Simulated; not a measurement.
The system is SrMg.

```xyz
2
Lattice="2.0418 1.1788 5.5224 -2.0418 1.1788 5.5224 0.0000 -2.3577 5.5224" Properties=species:S:1:pos:R:3 pbc="T T T"
Sr    0.0000    0.0000    8.2836
Mg    0.0000    0.0000    0.0000
```

The cell comes from a database or a generator and needn't be the stable form of this composition.

| Property | Result |
| --- | --- |
| Program | unnamed code |
| Task | relaxation of cell and atoms |
| Functional | LDA |
| Potentials or basis | built-in PAW |
| Cutoff | 420 eV (not typed: the program's choice for these potentials) |
| k mesh | 6 × 6 × 6 |
| Occupations | fermi-dirac, width 0.05 eV |
| Spin | no spin polarisation |

At the start: volume 39.88 Å³/atom.

Where does the relaxation end?

It ends after 6 steps and the volume is 35.43 Å³/atom (-11.2 %); space group R-3m (No. 166, to 0.05 Å).

The path:
| step | energy change (eV) | largest force (eV/Å) | volume (Å³) |
| --- | --- | --- | --- |
| 1 | 0.0000 | 0.0000 | 79.75 |
| 2 | -0.0223 | 0.0000 | 76.73 |
| 3 | -0.0424 | 0.0000 | 70.99 |
| 4 | -0.0456 | 0.0000 | 70.54 |
| 5 | -0.0467 | 0.0000 | 70.86 |
| 6 | -0.0466 | 0.0000 | 70.86 |

Final structure:
```yaml
crystal:
  lattice:
    - [1.92132, 1.10927, 5.54115]
    - [-1.92132, 1.10927, 5.54115]
    - [0.00000, -2.21855, 5.54115]
  atoms:
    - { symbol: Sr, position: [0.50000, 0.50000, 0.50000] }
    - { symbol: Mg, position: [0.00000, 0.00000, 0.00000] }
```

Caveat: the plane-wave basis is chosen anew once the cell has moved, so the energies of steps on either side of that aren't comparable; the PAW data sets come from PBE, with cores solved anew for the run's functional, which leaves a small shift of forces and pressure.

Timing: the LDA cell relaxation behind this (2 atoms in its input) took 7.2 s of wall time on 2 threads of Arm Neoverse V2, with a peak memory of 0.33 GiB. Command: `dft run input.yaml --threads 2 --pin off --max-ram 5632MiB --backend cpu --events-out ev --progress --plain --runs-dir out`. The host was shared with other jobs. The program was a development build.
